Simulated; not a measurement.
# Fe2Pt: energy landscapes, part 2 of 4

The task, for Fe2Pt: relax the cell and disturb the structure and relax it again.

DFT PBE, scalar-relativistic, plane waves, PAW.

## (4) The relaxation

Input file input.yaml:

```yaml
crystal:
  lattice:
    - [2.7605232794, 0.0, 0.0]
    - [-1.3802616397, 2.3906832877, 0.0]
    - [0.0, 0.0, 6.1851322473]
  atoms:
    - { symbol: Fe, position: [0.3333333333, 0.6666666667, 0.6509826645], spin: 3.1 }
    - { symbol: Fe, position: [0.6666666667, 0.3333333333, 0.3490173355], spin: 3.1 }
    - { symbol: Pt, position: [0.0, 0.0, 0.0], spin: 0.37 }
basis:
  ecutwfc: 420
kpoints:
  mp_grid: { grid: [18, 18, 8] }
hamiltonian:
  xc: pbe
scf:
  occupations: { method: gaussian, width: 0.1 }
output:
  forces: true
  stress: true
  eigenvalues: true
  populations: true
magnetization:
  spin_polarized: true
relax:
  adjacent_minimum: "off"
  f_tol: 0.005
  max_steps: 80
  cell: { stress_tol: 0.05 }
```

The run is started by

```bash
$ dft run input.yaml --threads 1 --pin off --max-ram 2560MiB --backend cpu --events-out ev --progress --plain --runs-dir out
```

What it wrote:

```text
Warning: RAYON_NUM_THREADS=1 ignored (pool sized by the plan → 1); use --threads N
Engine: dft, x86_64-unknown-linux-gnu
Pseudopotentials: kind: paw
Pseudopotential: Fe, paw, valence charge 16, recommended cutoff 420 eV (normal), Fe.paw
Pseudopotential: Pt, paw, valence charge 18, recommended cutoff 420 eV (normal), Pt.paw
Functional definition: PBE
  parameter kappa = 0.804
  parameter beta = 0.06672455060314922
  exchange = pbe_x(kappa = kappa, mu = beta*pi^2/3)
  correlation = pbe_c(beta = beta)
Crystal: 3 atoms, lattice volume = 40.819 Å³
Basis set: ecut = 420 eV, 795 PW (Γ), exchange–correlation on 40×40×90 points (8 copies of the dense FFT grid, shifted against one another)
Bands: 34, of which v1, the nominal top of the filled ones, is band 25 counted from 1 (24 counted from 0)
Symmetry: 12 space group operations
Space group: P-3m1 (ITA 164), of the structure as read, at distance tolerance 3.4e-5 Å
Magnetic group: BNS 164.85 (UNI 1315), of the structure as read, at distance tolerance 3.4e-5 Å
k-points: 266 of 2592
Non-local potential: Fe, projectors of the file, l = 0: 3, l = 1: 2, l = 2: 3, l = 3: 1
Non-local potential: Pt, projectors of the file, l = 0: 3, l = 1: 2, l = 2: 2, l = 3: 1
PAW form: soft (Blöchl's): semilocal exchange-correlation on the pseudo side does not see the compensation charge
PAW one-centre angular grid: Fe, 590 points (default); XC on 64 Gauss nodes
PAW one-centre angular grid: Pt, 590 points (default); XC on 64 Gauss nodes
Initial density: superposition of atomic densities (chi_scale 0.1, normalization cell)
Starting moments: Σ|m| = 6.57 μB on 3 of 3 sites
Initial wavefunctions: pseudopotential atomic-orbital guess
Functional: x = pbe(κ = 0.804, μ = 0.2195149727645171), c = pbe(β = 0.06672455060314922)
SCF iter   1: F=—  HF=-21483.611627 eV  |F-HF|=—  |Δ(HF+E_count)|=         —  Δρ=5.61e-2 (↑3.82e-2 ↓5.61e-2)  dr2=6.36e0  dr2_m=1.27e-1  M=5.996 μB ∫|m|=6.090 μB  β_m=0.30  ethr=3.10e-3  ⟨swp⟩=5.1  Hψ=59936  notcnv=0
Mixer restart at iter 1: flushing history
preconditioner: auto → Kerker (q_TF=auto, 2.822 Å⁻¹)  [metal: Δε(μ)=0.004 eV  Ē_g=8.518 eV  σ=0.100 eV  W_gap=0.02  n_scr=22 (ndim 8)  ℏωp=29.6 eV  f_vac=0.000  D(μ)=3.65/eV (n_scr^D=36)]
spin=Collinear: Kerker preconditioning applied to the charge; magnetization (m = ρ↑ − ρ↓) channel mixes plain (no charge-response kernel on spin).
SCF iter   2: F=—  HF=-21483.621394 eV  |F-HF|=—  |Δ(HF+E_count)|=   9.77e-3  Δρ=3.84e-2 (↑2.84e-2 ↓3.84e-2)  dr2=4.55e0  dr2_m=7.80e-2  M=5.955 μB ∫|m|=6.079 μB  β_m=0.63  ethr=3.10e-3  ⟨swp⟩=2.0  Hψ=25437  notcnv=0  defer=1324
SCF iter   3: F=—  HF=-21484.129633 eV  |F-HF|=—  |Δ(HF+E_count)|=   5.08e-1  Δρ=1.82e-2 (↑1.82e-2 ↓1.32e-2)  dr2=6.38e-1  dr2_m=1.06e-2  M=5.837 μB ∫|m|=6.043 μB  β_m=0.59  ethr=3.10e-3  ⟨swp⟩=3.0  Hψ=34160  notcnv=0  defer=1330
SCF iter   4: F=—  HF=-21484.000471 eV  |F-HF|=—  |Δ(HF+E_count)|=   1.29e-1  Δρ=7.79e-3 (↑7.79e-3 ↓7.66e-3)  dr2=2.53e-1  dr2_m=5.71e-4  M=5.841 μB ∫|m|=6.067 μB  β_m=0.67  ethr=1.28e-3  ⟨swp⟩=2.2  Hψ=28732  notcnv=0  defer=1343
SCF iter   5: F=—  HF=-21484.013134 eV  |F-HF|=—  |Δ(HF+E_count)|=         —  Δρ=4.51e-3 (↑2.83e-3 ↓4.51e-3)  dr2=2.05e-2  dr2_m=1.84e-3  M=5.890 μB ∫|m|=6.119 μB  β_m=0.67  ethr=5.06e-4  ⟨swp⟩=2.1  Hψ=24952  notcnv=0  defer=1343
Mixer restart at iter 5: flushing history
SCF iter   6: F=—  HF=-21484.021713 eV  |F-HF|=—  |Δ(HF+E_count)|=   8.58e-3  Δρ=2.77e-3 (↑2.11e-3 ↓2.77e-3)  dr2=4.99e-3  dr2_m=1.37e-3  M=5.901 μB ∫|m|=6.135 μB  β_m=0.83  ethr=4.10e-5  ⟨swp⟩=2.2  Hψ=28592  notcnv=0  defer=1337
SCF iter   7: F=—  HF=-21484.025303 eV  |F-HF|=—  |Δ(HF+E_count)|=   3.59e-3  Δρ=2.10e-3 (↑1.78e-3 ↓2.10e-3)  dr2=4.54e-3  dr2_m=2.48e-5  M=5.909 μB ∫|m|=6.145 μB  β_m=0.72  ethr=9.98e-6  ⟨swp⟩=2.3  Hψ=29688  notcnv=0  defer=1337
SCF iter   8: F=—  HF=-21484.024429 eV  |F-HF|=—  |Δ(HF+E_count)|=   8.75e-4  Δρ=5.43e-4 (↑5.43e-4 ↓3.41e-4)  dr2=1.64e-4  dr2_m=8.23e-6  M=5.912 μB ∫|m|=6.150 μB  β_m=0.74  ethr=9.07e-6  ⟨swp⟩=2.1  Hψ=30831  notcnv=0  defer=1333
SCF iter   9: F=—  HF=-21484.024493 eV  |F-HF|=—  |Δ(HF+E_count)|=   6.44e-5  Δρ=2.75e-4 (↑2.75e-4 ↓2.42e-4)  dr2=6.70e-5  dr2_m=5.45e-7  M=5.911 μB ∫|m|=6.148 μB  β_m=0.87  ethr=3.28e-7  ⟨swp⟩=2.2  Hψ=27185  notcnv=0  defer=1333
SCF iter  10: F=—  HF=-21484.024504 eV  |F-HF|=—  |Δ(HF+E_count)|=   1.06e-5  Δρ=3.16e-5 (↑3.16e-5 ↓3.06e-5)  dr2=1.65e-6  dr2_m=2.38e-8  M=5.910 μB ∫|m|=6.148 μB  β_m=0.88  ethr=1.34e-7  ⟨swp⟩=2.5  Hψ=27007  notcnv=0  defer=1333
SCF iter  11: F=—  HF=-21484.024504 eV  |F-HF|=—  |Δ(HF+E_count)|=   1.04e-7  Δρ=1.69e-5 (↑1.52e-5 ↓1.69e-5)  dr2=2.91e-7  dr2_m=4.83e-9  M=5.910 μB ∫|m|=6.148 μB  β_m=0.94  ethr=3.29e-9  ⟨swp⟩=2.6  Hψ=29682  notcnv=0  defer=1333
SCF iter  12: F=—  HF=-21484.024504 eV  |F-HF|=—  |Δ(HF+E_count)|=   3.19e-8  Δρ=3.42e-6 (↑2.49e-6 ↓3.42e-6)  dr2=1.70e-8  dr2_m=3.17e-10  M=5.910 μB ∫|m|=6.148 μB  β_m=0.96  ethr=5.81e-10  ⟨swp⟩=2.0  Hψ=22779  notcnv=0  defer=1333
SCF iter  13: F=-21484.024504 eV  HF=-21484.024504 eV  |F-HF|=4.73e-10  |Δ(HF+E_count)|=   1.33e-9  Δρ=9.10e-7 (↑7.35e-7 ↓9.10e-7)  dr2=9.75e-10  dr2_m=1.98e-11  M=5.910 μB ∫|m|=6.148 μB  ethr=3.41e-11  ⟨swp⟩=7.5  Hψ=66298  notcnv=0
the search or the solves at the SCF's close seem to have found levels that the self-consistency loop had missed (the run counts 1). By its estimate they hold under 1e-12 electrons; where the run keeps them, the occupations were computed again with them
SCF 1 converged in 13 iterations: F = -21484.024504 eV  dr2 = 9.75e-10
relax step   1: F+E_penalty+E_count = -21484.02450370 eV  Δ(F+E_penalty+E_count) = +0.000e0 eV  max|allowed force component| = 4.452e-2 eV/Å  Δτ_max = 0.0000 Å  P = +0.068 GPa  Ω = 40.819 Å³  (13 SCF iters, dr2 threshold 1.00e-7 eV, accepted)
Crystal: 3 atoms, lattice volume = 40.852 Å³
Initial density: handed on by an earlier stage of this run
Starting moments: Σ|m| = 6.57 μB on 3 of 3 sites; this step starts from the density that it was given
Initial wavefunctions: those handed on with the density
iter 1 solved again at ethr=7.20e-8 eV; its pass at ethr=3.10e-3 eV (dr2=3.60e-5 eV) is discarded
SCF iter   1: F=—  HF=-21484.024621 eV  |F-HF|=—  |Δ(HF+E_count)|=         —  Δρ=3.03e-4 (↑1.42e-4 ↓3.03e-4)  dr2=3.51e-5  dr2_m=1.07e-5  M=5.910 μB ∫|m|=6.147 μB  β_m=0.65  ethr=7.20e-8  ⟨swp⟩=2.8  Hψ=78753  notcnv=0
preconditioner: auto → none  [metal: Δε(μ)=0.003 eV  Ē_g=8.669 eV  σ=0.100 eV  W_gap=0.02  n_scr=2 (ndim 8)  ℏωp=29.6 eV  f_vac=0.000  D(μ)=3.18/eV (n_scr^D=36)]
SCF iter   2: F=—  HF=-21484.024621 eV  |F-HF|=—  |Δ(HF+E_count)|=   3.29e-7  Δρ=1.23e-4 (↑8.10e-5 ↓1.23e-4)  dr2=1.13e-5  dr2_m=1.75e-6  M=5.910 μB ∫|m|=6.147 μB  β_m=0.44  ethr=7.02e-8  ⟨swp⟩=2.0  Hψ=27745  notcnv=0
SCF iter   3: F=—  HF=-21484.024622 eV  |F-HF|=—  |Δ(HF+E_count)|=   1.96e-6  Δρ=7.61e-5 (↑3.92e-5 ↓7.61e-5)  dr2=1.90e-6  dr2_m=9.56e-7  M=5.910 μB ∫|m|=6.147 μB  β_m=0.46  ethr=2.27e-8  ⟨swp⟩=2.0  Hψ=27544  notcnv=0
SCF iter   4: F=—  HF=-21484.024623 eV  |F-HF|=—  |Δ(HF+E_count)|=   9.05e-7  Δρ=4.15e-5 (↑2.02e-5 ↓4.15e-5)  dr2=1.24e-6  dr2_m=2.48e-7  M=5.910 μB ∫|m|=6.147 μB  β_m=0.42  ethr=3.80e-9  ⟨swp⟩=2.0  Hψ=23610  notcnv=0
SCF iter   5: F=—  HF=-21484.024624 eV  |F-HF|=—  |Δ(HF+E_count)|=   7.41e-7  Δρ=1.84e-5 (↑1.01e-5 ↓1.84e-5)  dr2=2.97e-7  dr2_m=5.21e-8  M=5.910 μB ∫|m|=6.147 μB  β_m=0.59  ethr=2.49e-9  ⟨swp⟩=1.2  Hψ=18324  notcnv=0
SCF iter   6: F=—  HF=-21484.024625 eV  |F-HF|=—  |Δ(HF+E_count)|=   4.55e-7  Δρ=6.97e-6 (↑3.60e-6 ↓6.97e-6)  dr2=6.41e-8  dr2_m=2.84e-9  M=5.910 μB ∫|m|=6.147 μB  β_m=0.58  ethr=5.94e-10  ⟨swp⟩=2.0  Hψ=24549  notcnv=0
SCF iter   7: F=—  HF=-21484.024625 eV  |F-HF|=—  |Δ(HF+E_count)|=   9.78e-8  Δρ=2.88e-6 (↑2.52e-6 ↓2.88e-6)  dr2=1.33e-8  dr2_m=1.32e-9  M=5.910 μB ∫|m|=6.147 μB  β_m=0.63  ethr=1.28e-10  ⟨swp⟩=2.0  Hψ=24904  notcnv=0
SCF iter   8: F=-21484.024625 eV  HF=-21484.024625 eV  |F-HF|=8.19e-8  |Δ(HF+E_count)|=   4.87e-8  Δρ=6.91e-6 (↑2.69e-6 ↓6.91e-6)  dr2=8.58e-8  dr2_m=2.22e-9  M=5.910 μB ∫|m|=6.147 μB  ethr=2.65e-11  ⟨swp⟩=1.0  Hψ=48090  notcnv=0
SCF 2 converged in 8 iterations: F = -21484.024625 eV  dr2 = 8.58e-8
relax step   2: F+E_penalty+E_count = -21484.02462463 eV  Δ(F+E_penalty+E_count) = -1.209e-4 eV  max|allowed force component| = 1.179e-2 eV/Å  Δτ_max = 0.0019 Å  P = -0.115 GPa  Ω = 40.852 Å³  energy of the carried Pulay correction = -1.732e-5 eV  (8 SCF iters, dr2 threshold 1.88e-7 eV, accepted)
Crystal: 3 atoms, lattice volume = 40.815 Å³
iter 1 solved again at ethr=9.33e-8 eV; its pass at ethr=3.10e-3 eV (dr2=4.67e-5 eV) is discarded
SCF iter   1: F=—  HF=-21484.024662 eV  |F-HF|=—  |Δ(HF+E_count)|=         —  Δρ=2.41e-4 (↑2.41e-4 ↓1.41e-4)  dr2=4.55e-5  dr2_m=8.44e-6  M=5.907 μB ∫|m|=6.144 μB  β_m=0.65  ethr=9.33e-8  ⟨swp⟩=2.1  Hψ=75910  notcnv=0
preconditioner: auto → none  [metal: Δε(μ)=0.001 eV  Ē_g=8.674 eV  σ=0.100 eV  W_gap=0.01  n_scr=2 (ndim 8)  ℏωp=29.6 eV  f_vac=0.000  D(μ)=3.18/eV (n_scr^D=36)]
SCF iter   2: F=—  HF=-21484.024672 eV  |F-HF|=—  |Δ(HF+E_count)|=   1.01e-5  Δρ=1.44e-4 (↑1.44e-4 ↓1.36e-4)  dr2=8.84e-5  dr2_m=4.38e-7  M=5.908 μB ∫|m|=6.144 μB  β_m=0.28  ethr=9.09e-8  ⟨swp⟩=2.0  Hψ=26121  notcnv=0
SCF iter   3: F=—  HF=-21484.024653 eV  |F-HF|=—  |Δ(HF+E_count)|=   1.92e-5  Δρ=8.27e-5 (↑3.95e-5 ↓8.27e-5)  dr2=6.05e-7  dr2_m=1.17e-6  M=5.907 μB ∫|m|=6.144 μB  β_m=0.41  ethr=9.09e-8  ⟨swp⟩=2.0  Hψ=23190  notcnv=0
SCF iter   4: F=—  HF=-21484.024656 eV  |F-HF|=—  |Δ(HF+E_count)|=   2.78e-6  Δρ=5.08e-5 (↑4.38e-5 ↓5.08e-5)  dr2=7.66e-8  dr2_m=7.85e-7  M=5.907 μB ∫|m|=6.144 μB  β_m=0.69  ethr=1.21e-9  ⟨swp⟩=2.0  Hψ=31038  notcnv=0
SCF iter   5: F=—  HF=-21484.024659 eV  |F-HF|=—  |Δ(HF+E_count)|=   3.38e-6  Δρ=2.53e-5 (↑6.20e-6 ↓2.53e-5)  dr2=4.41e-7  dr2_m=4.86e-8  M=5.907 μB ∫|m|=6.143 μB  β_m=0.85  ethr=1.53e-10  ⟨swp⟩=2.0  Hψ=31665  notcnv=0
SCF iter   6: F=—  HF=-21484.024660 eV  |F-HF|=—  |Δ(HF+E_count)|=   4.96e-7  Δρ=4.50e-6 (↑4.50e-6 ↓4.10e-6)  dr2=3.29e-8  dr2_m=1.54e-9  M=5.906 μB ∫|m|=6.143 μB  β_m=0.74  ethr=1.53e-10  ⟨swp⟩=2.1  Hψ=31490  notcnv=0
SCF iter   7: F=—  HF=-21484.024660 eV  |F-HF|=—  |Δ(HF+E_count)|=   3.90e-9  Δρ=5.60e-6 (↑3.16e-6 ↓5.60e-6)  dr2=5.89e-8  dr2_m=2.04e-9  M=5.906 μB ∫|m|=6.143 μB  β_m=0.71  ethr=6.57e-11  ⟨swp⟩=2.0  Hψ=28283  notcnv=0
SCF iter   8: F=-21484.024660 eV  HF=-21484.024660 eV  |F-HF|=1.95e-8  |Δ(HF+E_count)|=   3.49e-9  Δρ=3.35e-6 (↑1.37e-6 ↓3.35e-6)  dr2=2.05e-8  dr2_m=7.13e-10  M=5.906 μB ∫|m|=6.143 μB  ethr=6.57e-11  ⟨swp⟩=2.0  Hψ=46069  notcnv=0
SCF 3 converged in 8 iterations: F = -21484.024660 eV  dr2 = 2.05e-8
relax step   3: F+E_penalty+E_count = -21484.02465979 eV  Δ(F+E_penalty+E_count) = -3.517e-5 eV  max|allowed force component| = 2.224e-3 eV/Å  Δτ_max = 0.0007 Å  P = +0.054 GPa  Ω = 40.815 Å³  energy of the carried Pulay correction = +2.261e-6 eV  (8 SCF iters, dr2 threshold 5.37e-8 eV, accepted)
[... 11 lines left out ...]
relax step   4: F+E_penalty+E_count = -21484.02465904 eV  Δ(F+E_penalty+E_count) = +7.572e-7 eV  max|allowed force component| = 5.937e-4 eV/Å  Δτ_max = 0.0001 Å  P = +0.003 GPa  Ω = 40.826 Å³  energy of the carried Pulay correction = -3.558e-6 eV  (7 SCF iters, dr2 threshold 1.56e-8 eV, accepted)
Initial wavefunctions: pseudopotential atomic-orbital guess (no wavefunctions were taken with the density)
iter 1 solved again at ethr=1.41e-8 eV; its pass at ethr=3.10e-3 eV (dr2=7.06e-6 eV) is discarded
SCF iter   1: F=—  HF=-21484.024664 eV  |F-HF|=—  |Δ(HF+E_count)|=         —  Δρ=1.18e-6 (↑9.91e-7 ↓1.18e-6)  dr2=4.01e-10  dr2_m=9.66e-11  M=5.906 μB ∫|m|=6.143 μB  β_m=0.65  ethr=1.41e-8  ⟨swp⟩=3.2  Hψ=114801  notcnv=0
SCF iter   2: F=—  HF=-21484.024665 eV  |F-HF|=—  |Δ(HF+E_count)|=   6.29e-7  Δρ=9.04e-7 (↑5.21e-7 ↓9.04e-7)  dr2=1.98e-9  dr2_m=7.11e-11  M=5.906 μB ∫|m|=6.143 μB  β_m=0.30  ethr=1.00e-12  ⟨swp⟩=3.0  Hψ=38804  notcnv=0
SCF iter   3: F=—  HF=-21484.024665 eV  |F-HF|=—  |Δ(HF+E_count)|=  3.24e-10  Δρ=6.80e-7 (↑5.56e-7 ↓6.80e-7)  dr2=1.23e-10  dr2_m=5.52e-11  M=5.906 μB ∫|m|=6.143 μB  β_m=0.49  ethr=1.00e-12  ⟨swp⟩=2.0  Hψ=23411  notcnv=0
SCF iter   4: F=—  HF=-21484.024665 eV  |F-HF|=—  |Δ(HF+E_count)|=  2.80e-10  Δρ=3.70e-7 (↑3.70e-7 ↓1.95e-7)  dr2=1.01e-10  dr2_m=1.74e-11  M=5.906 μB ∫|m|=6.143 μB  β_m=0.52  ethr=1.00e-12  ⟨swp⟩=2.0  Hψ=24334  notcnv=0
SCF iter   5: F=—  HF=-21484.024665 eV  |F-HF|=—  |Δ(HF+E_count)|=  7.28e-12  Δρ=1.30e-7 (↑7.20e-8 ↓1.30e-7)  dr2=3.51e-11  dr2_m=1.58e-12  M=5.906 μB ∫|m|=6.143 μB  β_m=0.51  ethr=1.00e-12  ⟨swp⟩=1.0  Hψ=18088  notcnv=0
SCF iter   6: F=—  HF=-21484.024665 eV  |F-HF|=—  |Δ(HF+E_count)|=  7.28e-12  Δρ=1.04e-7 (↑1.04e-7 ↓6.48e-8)  dr2=3.75e-12  dr2_m=1.62e-12  M=5.906 μB ∫|m|=6.143 μB  β_m=0.70  ethr=1.00e-12  ⟨swp⟩=1.0  Hψ=18088  notcnv=0
SCF iter   7: F=—  HF=-21484.024665 eV  |F-HF|=—  |Δ(HF+E_count)|=  7.28e-12  Δρ=5.93e-8 (↑2.44e-8 ↓5.93e-8)  dr2=7.72e-12  dr2_m=1.50e-13  M=5.906 μB ∫|m|=6.143 μB  β_m=0.68  ethr=1.00e-12  ⟨swp⟩=1.0  Hψ=18088  notcnv=0
SCF iter   8: F=-21484.024665 eV  HF=-21484.024665 eV  |F-HF|=1.82e-11  |Δ(HF+E_count)|=  3.64e-12  Δρ=1.14e-7 (↑3.82e-8 ↓1.14e-7)  dr2=2.06e-11  dr2_m=5.69e-13  M=5.906 μB ∫|m|=6.143 μB  ethr=1.00e-12  ⟨swp⟩=3.0  Hψ=60645  notcnv=0
SCF 5 converged in 8 iterations: F = -21484.024665 eV  dr2 = 2.06e-11
relax step   5: F+E_penalty+E_count = -21484.02466466 eV  Δ(F+E_penalty+E_count) = -5.626e-6 eV  max|allowed force component| = 6.227e-4 eV/Å  Δτ_max = 0.0000 Å  P = +0.003 GPa  Ω = 40.826 Å³  stress off target by 7.21e-3 GPa  SCF on the basis re-selected at this cell (its energy is not comparable with the rows above)  (8 SCF iters)
basis re-selected at this cell: Δ(F+E_penalty+E_count) = -5.626e-6 eV, ΔP = -0.000 GPa vs the last step (what re-selecting the basis moved, of the pressure what is left beyond the Pulay correction that the steps carried, after the strain that the cell walked since its last selection, with what the two solves' SCF thresholds leave and, on support functions, any second-order correction that the steps lacked; it is no measure of the basis error at this ecutwfc). This SCF's stress stands 7.21e-3 GPa from its target on what of the cell is left free (relax.cell.stress_tol is 5.00e-2 GPa) and its largest allowed force component is 6.23e-4 eV/Å (relax.f_tol is 5.00e-3 eV/Å): within both
SCF converged after 8 iterations
Magnetization: 5.9062 μB (27.9531 up, 22.0469 down)
Absolute magnetization: 6.1434 μB (∫|ρ↑−ρ↓|, with the PAW one-centre terms)
Spin contamination: 0.1242 ħ² per cell (⟨S²⟩ above its minimum at these occupations)
Per-site moments (μB) at R_I (Å): [(2.8043537202614965, 1.0114734504507126), (2.8043537202614965, 1.0114734504507126), (0.31590816090693064, 1.108312737433491)]
Free energy (F): -21484.024665 eV
Harris-Foulkes:  -21484.024665 eV  (|F-HF|=1.82e-11)
Internal energy: -21484.008812 eV  (E = F + TS)
E sigma→0 (E₀):  -21484.016738 eV
Entropy (-TS):   -0.015853 eV (-5.284 meV/atom)
Fermi energy:    19.069607 eV
--- Per-component energies (eV) ---
  E_band       = -625.520962
  E_kinetic    = 1331.901865
  E_local      = -5937.409549  (includes V_loc(G=0)·N_el)
  E_nonlocal   = 643.590773
  E_hartree    = 2416.004201
  E_xc         = -495.507440
  E_vxc        = -603.648026  (∫ρ·V_xc dr)
  E_paw        = -12190.286159  (= ΣΔE_a)
  E_vpaw       = -891.966744  (= ΣTr[D̂ρ^β])
  E_aug_tail   = 0.002149  (compensation charges beyond the density's cutoff)
  E_ewald      = -7252.304652
  E_smearing   = -0.015853  (= −TS)
  E_closure    = -0.000000  (closes the sum)
  Σ components = -21484.024665   (vs F -21484.024665, Δ=0.00e0)
--- Forces (eV/Å), atoms counted from 1 ---
  atom   1  Fe     0.00000000     0.00000000    -0.00062275
  atom   2  Fe    -0.00000000    -0.00000000     0.00062275
  atom   3  Pt     0.00000000     0.00000000     0.00000000
  max |Σ_I F_I| component: 3.70e-17 eV/Å
--- Stress (GPa, compression-positive) ---
        0.007212       0.000000       0.000000
        0.000000       0.007212      -0.000000
        0.000000      -0.000000      -0.004458
  P = ⅓ Tr σ = 0.0033 GPa (0.033 kbar)
--- Band table (eV; the first three rows and the last of 532) ---
  k-point 0 ↑: bands = ["-79.7043", "-69.5919", "-69.5404", "-35.7593", "-35.5524", "-35.5524", "-35.5457", "-35.4973", "-35.4973", "-33.9358", "-33.7577", "-33.7577", "9.6571", "12.2655", "13.8467", "15.2008", "15.2008", "16.0077", "16.0077", "16.0196", "16.1213", "16.1213", "16.4033", "17.0463", "17.2332", "17.2332", "17.8723", "17.8723", "17.8778", "17.8778", "29.9786", "30.6850", "34.2589", "37.5042"]
  k-point 1 ↑: bands = ["-79.7043", "-69.5919", "-69.5404", "-35.7605", "-35.5525", "-35.5525", "-35.5442", "-35.4973", "-35.4973", "-33.9360", "-33.7577", "-33.7577", "9.7113", "12.2160", "13.7197", "15.2024", "15.2024", "15.7391", "15.9954", "15.9954", "16.1688", "16.1688", "16.5264", "17.2138", "17.2138", "17.4631", "17.5925", "17.5925", "18.1438", "18.1438", "28.6618", "32.0274", "34.2434", "37.2357"]
  k-point 2 ↑: bands = ["-79.7043", "-69.5919", "-69.5403", "-35.7634", "-35.5525", "-35.5525", "-35.5408", "-35.4972", "-35.4972", "-33.9366", "-33.7577", "-33.7577", "9.8595", "12.0602", "13.4471", "15.2046", "15.2046", "15.5350", "16.0079", "16.0079", "16.2485", "16.2485", "16.5239", "17.1604", "17.1604", "17.3394", "17.3394", "18.3220", "18.3641", "18.3641", "27.1930", "33.5614", "34.2123", "37.1383"]
  k-point 265 ↓: bands = ["-79.4819", "-66.2719", "-66.2719", "-33.8025", "-33.8025", "-33.6341", "-32.5081", "-32.5081", "-32.4629", "-32.3571", "-32.3283", "-32.3283", "14.5296", "14.5296", "14.9478", "14.9478", "15.2247", "16.8955", "17.3595", "17.3595", "17.8767", "19.3834", "19.3834", "19.9662", "20.4903", "20.8434", "20.8434", "23.9519", "24.3979", "24.4765", "24.4765", "26.1307", "26.1307", "31.5133"]
--- Relaxed structure (4 steps of the walk, 4 accepted, 1 SCFs on fresh bases) ---
  F+E_penalty+E_count = -21484.02466466 eV   max|allowed force component| = 6.227e-4 eV/Å   (the final SCF, on the basis selected at the relaxed cell)
  cell:  # Å, volume = 40.8259 Å³
    - [2.759443126332321, 0.0, 0.0]
    - [-1.3797215631661606, 2.389747847702142, 2.567495021318268e-32]
    - [0.0, 6.642576343276308e-32, 6.191016581724207]
  atoms:
    - { symbol: Fe, position: [0.33333333333333337, 0.6666666666666667, 0.6505387840952779] }
    - { symbol: Fe, position: [0.6666666666666667, 0.33333333333333337, 0.34946121590472196] }
    - { symbol: Pt, position: [3.689163844358924e-35, 3.562953458056001e-35, 1.6472184286297693e-83] }
--- Löwdin populations: 3 sites ---
  site symbol       q [e]    m [muB]
     0     Fe     15.6862     2.8637
     1     Fe     15.6862     2.8637
     2     Pt     18.0217     0.3267
  spilling = 0.012116 (of n_electrons = 50.000000)
```


Step by step:

| step | energy from step 1 (eV/cell) | largest force component (eV/Å) | pressure (GPa) | volume (Å³) |
| --- | --- | --- | --- | --- |
| 1 | 0.0000 | 0.0445 | 0.07 | 40.82 |
| 2 | -0.0001 | 0.0118 | -0.11 | 40.85 |
| 3 | -0.0002 | 0.0022 | 0.05 | 40.81 |
| 4 | -0.0002 | 0.0006 | 0.00 | 40.83 |
| 5 | -0.0002 | 0.0006 | 0.00 | 40.83 |

Step 1 is the start. Step 5 repeats the geometry before it on a plane-wave basis chosen anew for that cell, so its energy need not be comparable with the rows above.

|  | before | after | change |
| --- | --- | --- | --- |
| a (Å) | 2.761 | 2.759 | 0.0 % |
| b (Å) | 2.761 | 2.759 | 0.0 % |
| c (Å) | 6.185 | 6.191 | +0.1 % |
| volume (Å³/atom) | 13.61 | 13.61 | 0.0 % |
| shortest distance (Å) | 2.455 | 2.452 | -0.1 % |
| space group (0.01 Å) | P-3m1 | P-3m1 | same |

Forces and stress were held to the start's 12 operations: a distortion of lower symmetry was not tested.

Per atom:

| atom | moment in the atom's sphere (μB) | Löwdin electrons |
| --- | --- | --- |
| Fe1 | 2.80 | 15.69 |
| Fe2 | 2.80 | 15.69 |
| Pt3 | 0.32 | 18.02 |

The Löwdin counts miss 0.61 of the 50 electrons, which the atomic orbitals do not span, so they are no charges.

[end of part 2 of 4]

Cost: 7 of the runs behind this (inputs of 3 atoms; 3 unconverged or failed) lasted 10 s to 7.5 min of wall time each (median 1.9 min), on one thread of Intel Xeon at 2.5 GHz (Skylake/Cascade Lake). Of these: PBE single point (2 runs), 10 to 46 s each; PBE cell relaxation (2 runs), 2.4 to 7.5 min each. This isn't a like-for-like benchmark. The hosts were shared, and the program was a development build.
